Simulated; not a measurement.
# C4F9−: a spread of methods and bases

Aim: run C4F9− under a spread of inputs, and see what each costs and gives.

Computed with an electronic-structure code, Gaussian basis. Level: the settings change from run to run.

### 1 The geometry

The structure was relaxed beforehand with PBE0-D4 in a triple-zeta def2 set.

13 atoms, charge -1, spin multiplicity 1.

Atoms are counted from 1 here; the program's logs count them from 0.

Bond lengths: F1–C2 1.376 Å, C2–F3 1.376 Å, C2–F4 1.351 Å, C2–C5 1.448 Å, C5–C6 1.448 Å, C5–C10 1.448 Å, C6–F7 1.376 Å, C6–F8 1.351 Å, C6–F9 1.376 Å, C10–F11 1.351 Å, C10–F12 1.376 Å, C10–F13 1.376 Å. Angles: F1–C2–F3 102.1°, F1–C2–F4 105.0°, F1–C2–C5 115.8°, F3–C2–F4 105.0°, F3–C2–C5 115.8°, F4–C2–C5 111.8°, C2–C5–C6 120.0°, C2–C5–C10 120.0°, C6–C5–C10 120.0°, C5–C6–F7 115.8°, C5–C6–F8 111.8°, C5–C6–F9 115.8°, F7–C6–F8 105.0°, F7–C6–F9 102.1°, F8–C6–F9 105.0°, C5–C10–F11 111.8°, C5–C10–F12 115.8°, C5–C10–F13 115.8° and more.

Coordinates:

```xyz
13

F    -1.8567   -0.9501   -1.1708
C    -0.6805   -0.2411   -1.2547
F    -1.0675    0.8804   -1.9514
F     0.0891   -0.9405   -2.1166
C     0.0002    0.0005   -0.0002
C    -0.6648    0.7364    1.0541
F    -0.0409    1.8927    1.4623
F    -1.9085    1.1188    0.6917
F    -0.8310    0.0622    2.2419
C     1.3454   -0.4950    0.2005
F     1.8197   -0.1777    1.4247
F     2.2929   -0.0283   -0.6811
F     1.5026   -1.8582    0.0995
```

### 2 wB97M-V/ANO-RCC-VTZP

Set apart from the defaults: atoms shaken by 0.15 Å, a grid of angular degree 23, the search for lower states set to off.

Contents of in.yaml:

```yaml
crystal:
  periodic: [false, false, false]
  atoms:
    - {symbol: F, position_ang: [-2.067518, -1.070472, -1.104907]}
    - {symbol: C, position_ang: [-0.680560, -0.304862, -1.241002]}
    - {symbol: F, position_ang: [-1.122766, 0.975312, -2.045337]}
    - {symbol: F, position_ang: [0.060670, -0.761033, -2.395206]}
    - {symbol: C, position_ang: [0.043936, 0.029101, 0.040844]}
    - {symbol: C, position_ang: [-0.733947, 0.910851, 1.079548]}
    - {symbol: F, position_ang: [-0.308328, 1.889947, 1.574592]}
    - {symbol: F, position_ang: [-1.768720, 1.027131, 0.751684]}
    - {symbol: F, position_ang: [-1.023322, 0.091588, 2.047249]}
    - {symbol: C, position_ang: [1.393832, -0.399748, 0.184950]}
    - {symbol: F, position_ang: [1.879602, -0.222584, 1.465575]}
    - {symbol: F, position_ang: [2.098169, -0.049342, -0.618466]}
    - {symbol: F, position_ang: [1.561911, -1.591321, -0.006786]}
basis:
  gaussian: {orbitals: ANO-RCC-VTZP, final_grid: {core_spheres: 8, valence_spheres: 7, degree: 23}}
total_charge: -1
hamiltonian: {xc: {name: wB97M-V}}
scf: {lower_state_search: off}
```

On the command line:

```console
dft run in.yaml --threads 4 --pin off --events-out ev --progress --plain --max-ram 66560MiB --backend cuda --devices 0, --max-vram 37GiB
```

The program printed (excerpt; [...] marks lines left out):

```text
Functional definition: wB97M-V
  name "wB97M-V"
  cite "Mardirossian & Head-Gordon, J. Chem. Phys. 144, 214110 (2016) doi:10.1063/1.4952647"
  cite "Becke, J. Chem. Phys. 107, 8554 (1997) doi:10.1063/1.475007"
  cite "Vydrov & Van Voorhis, J. Chem. Phys. 133, 244103 (2010) doi:10.1063/1.3521275"
  # Of w^i u^j: cxij and so on, Table III.
[...]
  gx(w, u) = 1 - cx + cx01*u + cx10*w
  gss(w, u) = css00 + css04*u^4 + css10*w + css20*w^2 + css43*w^4*u^3
  gos(w, u) = cos00 + cos10*w + (cos20 + cos21*u)*w^2 + (cos60 + cos61*u)*w^6
[...]
      + integral(e_c_pw_mod_opposite_spin*gos(b97_w_opposite, b97_u_opposite)) + vv10(b, c)
[...]
2765 factors; their error is unknown
537 factors; integrals over basis functions are off by at most 6.6e-6 eV
[...]
mean field -28622.33139192 eV, -1051.8512777401 hartree, gradient 6.0e-6 eV, S^2 0.000000; 0 other end points of the search recorded, 0 dependent functions left out
reference -28622.33148878 eV, -1051.8512812997 hartree; 53, 53 occupied and 337, 337 virtual orbitals, 2765 factors
Total energy: -28622.33148878 eV, -1051.8512812997 hartree
Relativity: scalar
Checks for a lower state left out: stability, starts, cluster_reference, orbital_swaps, neighbouring_geometries, increment
```

Run time: 6.5 s. Hardware: 1 × H100 (card shared with other runs) with 4 threads of AMD EPYC 7R13, shared host; peak host memory 1.3 GiB.

### 3 RPBE/cc-pVDZ

This run has D4 dispersion, relativity set to scalar, the search for lower states set to full.

Contents of in.yaml:

```yaml
crystal:
  periodic: [false, false, false]
  atoms:
    - {symbol: F, position_ang: [-1.856680, -0.950055, -1.170777]}
    - {symbol: C, position_ang: [-0.680461, -0.241114, -1.254663]}
    - {symbol: F, position_ang: [-1.067461, 0.880399, -1.951365]}
    - {symbol: F, position_ang: [0.089055, -0.940518, -2.116605]}
    - {symbol: C, position_ang: [0.000190, 0.000471, -0.000196]}
    - {symbol: C, position_ang: [-0.664822, 0.736394, 1.054079]}
    - {symbol: F, position_ang: [-0.040916, 1.892692, 1.462329]}
    - {symbol: F, position_ang: [-1.908503, 1.118807, 0.691746]}
    - {symbol: F, position_ang: [-0.830970, 0.062175, 2.241913]}
    - {symbol: C, position_ang: [1.345385, -0.495037, 0.200481]}
    - {symbol: F, position_ang: [1.819708, -0.177725, 1.424654]}
    - {symbol: F, position_ang: [2.292944, -0.028277, -0.681115]}
    - {symbol: F, position_ang: [1.502552, -1.858201, 0.099530]}
basis:
  gaussian: {orbitals: cc-pVDZ}
total_charge: -1
hamiltonian: {xc: {name: RPBE}, dispersion: d4, pseudopotentials: {relativity: scalar}}
scf: {lower_state_search: full}
```

On the command line:

```console
dft run in.yaml --threads 4 --pin off --events-out ev --progress --plain --max-ram 66560MiB --backend cpu
```

The program printed:

```text
Functional definition: RPBE
  name "RPBE"
  cite "Hammer, Hansen & Nørskov, Phys. Rev. B 59, 7413 (1999) doi:10.1103/PhysRevB.59.7413"
  cite "Perdew, Burke & Ernzerhof, Phys. Rev. Lett. 77, 3865 (1996) doi:10.1103/PhysRevLett.77.3865"
  parameter kappa = 0.804
  parameter beta = 0.06672455060314922
  exchange = rpbe_x(kappa = kappa, mu = beta*pi^2/3)
  correlation = pbe_c(beta = beta)
1944 factors; their error is unknown
mean field evaluation 1: about -28615.4071 eV, gradient 5.5e1 eV
mean field evaluation 2: about -28610.8086 eV, gradient 7.2e1 eV
mean field evaluation 4: about -28620.6858 eV, gradient 4.4e0 eV
mean field evaluation 8: about -28620.7131 eV, gradient 2.1e-2 eV
mean field evaluation 16: about -28620.6016 eV, gradient 1.1e-4 eV
mean field -28620.60155593 eV, -1051.7877074400 hartree, gradient 4.4e-5 eV, S^2 0.000000; 0 other end points of the search recorded, 0 dependent functions left out
reference -28620.60157194 eV, -1051.7877080283 hartree; 53, 53 occupied and 129, 129 virtual orbitals, 1944 factors
Total energy: -28622.01960806 eV, -1051.8398198946 hartree
Relativity: scalar
```

It took 2.5 s on 4 threads of AMD EPYC 7R13, shared host; peak memory 1.3 GiB.

### 4 wB97/x2c-TZVPPall

in.yaml, as its differences from that of step 3:

```diff
@@ -17,5 +17,4 @@
 basis:
-  gaussian: {orbitals: cc-pVDZ}
+  gaussian: {orbitals: x2c-TZVPPall}
 total_charge: -1
-hamiltonian: {xc: {name: RPBE}, dispersion: d4, pseudopotentials: {relativity: scalar}}
-scf: {lower_state_search: full}
+hamiltonian: {xc: {name: wB97}}
```

On the command line:

```console
dft run in.yaml --threads 4 --pin off --events-out ev --progress --plain --max-ram 66560MiB --backend cuda --devices 0, --max-vram 37GiB
```

The program printed (excerpt; [...] marks lines left out):

```text
Functional definition: wB97
  name "wB97"
  cite "Chai & Head-Gordon, J. Chem. Phys. 128, 084106 (2008) doi:10.1063/1.2834918"
  cite "Becke, J. Chem. Phys. 107, 8554 (1997) doi:10.1063/1.475007"
[...]
  # The coefficients of nought are those of the uniform gas.
[...]
      + integral(e_c_pw_opposite_spin*poly(b97_u_opposite, 1, cos1, cos2, cos3, cos4))
2124 factors; their error is unknown
535 factors; integrals over basis functions are off by at most 9.5e-6 eV
[...]
mean field -28633.96534130 eV, -1052.2788174938 hartree, gradient 4.9e-5 eV, S^2 0.000000; 0 other end points of the search recorded, 0 dependent functions left out
reference -28633.96533370 eV, -1052.2788172147 hartree; 53, 53 occupied and 350, 350 virtual orbitals, 2124 factors
Total energy: -28633.96533370 eV, -1052.2788172147 hartree
Relativity: scalar
```

It took 3.9 s on 1 × H100 (card shared with other runs) with 4 threads of AMD EPYC 7R13, shared host; peak host memory 1.3 GiB.

### 5 B97M-V/def2-SVP

This run has multiplicity 3, density fitting with cc-pVTZ-jkfit, a point charge of 1.00 e beside it.

in.yaml, as its differences from that of step 4:

```diff
@@ -17,4 +17,6 @@
 basis:
-  gaussian: {orbitals: x2c-TZVPPall}
+  gaussian: {orbitals: def2-SVP, fitting: {mean_field: cc-pVTZ-jkfit}, point_charges: [{charge: 1.00, position_ang: [5.762, -0.382, 0.043]}]}
 total_charge: -1
-hamiltonian: {xc: {name: wB97}}
+magnetization: {spin_polarized: true, initial_magnetization: 2}
+hamiltonian: {xc: {name: B97M-V}}
+output: {forces: true}
```

On the command line:

```console
dft run in.yaml --threads 4 --pin off --events-out ev --progress --plain --max-ram 66560MiB --backend cpu
```

The program printed (excerpt; [...] marks lines left out):

```text
Functional definition: B97M-V
  name "B97M-V"
  cite "Mardirossian & Head-Gordon, J. Chem. Phys. 142, 074111 (2015) doi:10.1063/1.4907719"
  cite "Becke, J. Chem. Phys. 107, 8554 (1997) doi:10.1063/1.475007"
  cite "Vydrov & Van Voorhis, J. Chem. Phys. 133, 244103 (2010) doi:10.1063/1.3521275"
  # Of w^i u^j: cxij and so on, Table III.
[...]
  gx(w, u) = cx00 + cx01*u + cx02*u^2 + (cx10 + cx11*u)*w
  gss(w, u) = css00 + css02*u^2 + css10*w + (css32*w^3 + css42*w^4)*u^2
  gos(w, u) = cos00 + cos01*u + cos03*u^3 + cos10*w + cos32*w^3*u^2
[...]
      + integral(e_c_pw_mod_opposite_spin*gos(b97_w_opposite, b97_u_opposite)) + vv10(b, c)
1027 factors; integrals over basis functions are off by at most 1.3e-1 eV
[...]
mean field -28565.85906044 eV, -1049.7759578365 hartree, gradient 1.1e-5 eV, S^2 2.004240; 7 other end points of the search recorded, 0 dependent functions left out
[...]
Atom 3 at     0.089055    -0.940518    -2.116605 Å, force    -0.012441    -0.057399    -0.224448 eV/Å
Atom 4 at     0.000190     0.000471    -0.000196 Å, force     4.238007    -1.367200     0.932317 eV/Å
Atom 5 at    -0.664822     0.736394     1.054079 Å, force    -0.978762     1.299453     2.545027 eV/Å
Atom 6 at    -0.040916     1.892692     1.462329 Å, force     0.138968    -0.544438    -0.852341 eV/Å
Atom 7 at    -1.908503     1.118807     0.691746 Å, force    -1.575758     0.708929    -0.024859 eV/Å
Atom 8 at    -0.830970     0.062175     2.241913 Å, force     0.245717    -0.278532    -1.011993 eV/Å
Atom 9 at     1.345385    -0.495037     0.200481 Å, force    -5.597183    -0.284487    -4.415593 eV/Å
Atom 10 at     1.819708    -0.177725     1.424654 Å, force     3.797784     0.363478     4.205944 eV/Å
Atom 11 at     2.292944    -0.028277    -0.681115 Å, force     2.183255     1.885510    -0.347847 eV/Å
Atom 12 at     1.502552    -1.858201     0.099530 Å, force     0.082554    -1.643449     1.357185 eV/Å
Dipole moment:    -0.513329     0.134753    -0.026068 e Å
```

Run time: 25 s. Hardware: 4 threads of AMD EPYC 7R13, shared host; peak memory 1.3 GiB.

Largest force 7.135 eV/Å, ⟨S²⟩ 2.004.

### 6 B2GP-PLYP/cc-pVDZ

Set apart from the defaults: charge 0, multiplicity 2, coordinates scaled by 1.12, finite nuclei.

Contents of in.yaml:

```yaml
crystal:
  periodic: [false, false, false]
  atoms:
    - {symbol: F, position_ang: [-2.079482, -1.064062, -1.311270]}
    - {symbol: C, position_ang: [-0.762116, -0.270048, -1.405223]}
    - {symbol: F, position_ang: [-1.195557, 0.986047, -2.185529]}
    - {symbol: F, position_ang: [0.099742, -1.053380, -2.370597]}
    - {symbol: C, position_ang: [0.000212, 0.000528, -0.000220]}
    - {symbol: C, position_ang: [-0.744601, 0.824761, 1.180568]}
    - {symbol: F, position_ang: [-0.045825, 2.119815, 1.637809]}
    - {symbol: F, position_ang: [-2.137524, 1.253063, 0.774755]}
    - {symbol: F, position_ang: [-0.930686, 0.069636, 2.510943]}
    - {symbol: C, position_ang: [1.506831, -0.554441, 0.224539]}
    - {symbol: F, position_ang: [2.038072, -0.199052, 1.595612]}
    - {symbol: F, position_ang: [2.568097, -0.031671, -0.762849]}
    - {symbol: F, position_ang: [1.682859, -2.081186, 0.111474]}
basis:
  gaussian: {orbitals: cc-pVDZ, nuclear_model: gaussian}
magnetization: {spin_polarized: true, initial_magnetization: 1}
hamiltonian: {xc: {name: B2GP-PLYP}}
```

Same command.

The program printed (excerpt; [...] marks lines left out):

```text
Functional definition: B2GP-PLYP
  name "B2GP-PLYP"
  cite "Karton, Tarnopolsky, Lamère, Schatz & Martin, J. Phys. Chem. A 112, 12868 (2008) doi:10.1021/jp801805p"
  cite "Becke, Phys. Rev. A 38, 3098 (1988) doi:10.1103/PhysRevA.38.3098"
  cite "Lee, Yang & Parr, Phys. Rev. B 37, 785 (1988) doi:10.1103/PhysRevB.37.785"
[...]
1687 factors; integrals over basis functions are off by at most 9.9e-4 eV
[...]
mean field -28539.41704876 eV, -1048.8042318303 hartree, gradient 4.5e-6 eV, S^2 0.761751; 0 other end points of the search recorded, 0 dependent functions left out
13 core orbitals not correlated: weight in the atoms' cores, before any rotation towards them, 1.000 or more for the frozen orbitals, at most 0.000 for the correlated occupied ones
reference -28539.41712530 eV, -1048.8042346431 hartree; 40, 39 occupied and 129, 130 virtual orbitals, 1687 factors
second order -71.10968035 eV of doubles, -0.00000000 eV of singles
Total energy: -28565.01661023 eV, -1049.7449983622 hartree
```

It took 9.5 s on 4 threads of AMD EPYC 7R13, shared host; peak memory 1.3 GiB.

⟨S²⟩ 0.762.

(Continued in part 2 of 2.)
